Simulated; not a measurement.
# HIF radical: geometry and frequencies at several levels

The task, for HIF radical: geometry and frequencies at several levels. Spin multiplicity 2.

Computed with an electronic-structure code (the levels named in each step, unless a step's input says otherwise).

### Step 1. The structure to begin with

Bond lengths: F1–H3 0.933 Å.

Structure file:

```xyz
3

F    -2.7441    0.7327   -1.5374
I     0.4270   -0.1166    0.2472
H    -2.0450    0.8658   -2.1407
```

### Step 2. A rough first relaxation, PBE-D4/def2-SVP

input.yaml reads:

```yaml
crystal:
  periodic: [false, false, false]
  atoms:
    - { symbol: F, position_ang: [-2.74409, 0.73269, -1.53744] }
    - { symbol: I, position_ang: [0.42705, -0.11656, 0.24717] }
    - { symbol: H, position_ang: [-2.04505, 0.86582, -2.14073] }
magnetization:
  spin_polarized: true
  initial_magnetization: 1
basis:
  gaussian: { orbitals: def2-SVP }
hamiltonian:
  xc: pbe
  dispersion: d4
relax:
  f_tol: 0.03
  max_steps: 200
```

Command:

```console
$ dft run input.yaml --threads 1 --pin off --max-ram 2560MiB --backend cpu --events-out ev --progress --plain --runs-dir out
```

After this run come: Relaxation, HF/def2-SVP; Frequencies, HF/def2-SVP; Relaxation, LDA/def2-SVP; Frequencies, LDA/def2-SVP; Relaxation, PBE-D4/def2-SVP; Frequencies, PBE-D4/def2-SVP; Relaxation, PBE0-D4/def2-TZVPP; Relaxation, MP2/def2-TZVPP; Frequencies, MP2/def2-TZVPP.

What does the calculation give? Wanted: F1–H3 at MP2/def2-TZVPP; frequencies at MP2/def2-TZVPP.

**Answer**, as computed:

| quantity | value |
| --- | --- |
| F1–H3 at MP2/def2-TZVPP | 0.919 Å |
| frequencies at MP2/def2-TZVPP | 62 to 4135 cm⁻¹ |

**Reading.** The F–H distance spreads over 0.042 Å, from HF/def2-SVP (shortest) to LDA/def2-SVP. Against the measured dipole moment of FHI, 2.2 D (0.4 K; molecule matrix; “Entrance Channel X-HF (X=Cl, Br, and I) Complexes studied by High-Resolution Infrared Laser Spectroscopy in Helium Nanodroplets”, 2006, arxiv:physics/0608168), the calculated 1.97 D is off by -10.5 %. That is MP2/def2-TZVPP. No mode is imaginary, so the geometry is a minimum. Heavy atoms carry effective core potentials in def2 sets, and spin-orbit coupling is left out.

**Sources of the measured values.**

“Entrance Channel X-HF (X=Cl, Br, and I) Complexes studied by High-Resolution Infrared Laser Spectroscopy in Helium Nanodroplets”, 2006, arxiv:physics/0608168 reports, for molecules in a matrix of FHI at 0.4 K: dipole moment 2.2 ± 0.1 D.

Run times: 10 timed runs behind this (inputs of 3 atoms) needed 6.2 to 90 s of wall time each (median 16 s), on one thread of Intel Xeon 6975P-C (Granite Rapids). For example: LDA/def2-SVP vibrational analysis, 6.2 s; LDA/def2-SVP relaxation, 6.6 s; PBE-D4/def2-SVP vibrational analysis, 11 s; MP2/def2-TZVPP vibrational analysis, 62 s; PBE0-D4/def2-TZVPP relaxation, 67 s; MP2/def2-TZVPP relaxation, 90 s. Each time covers all that its run computed. The hosts were shared, so the times are rough. The program was a development build.
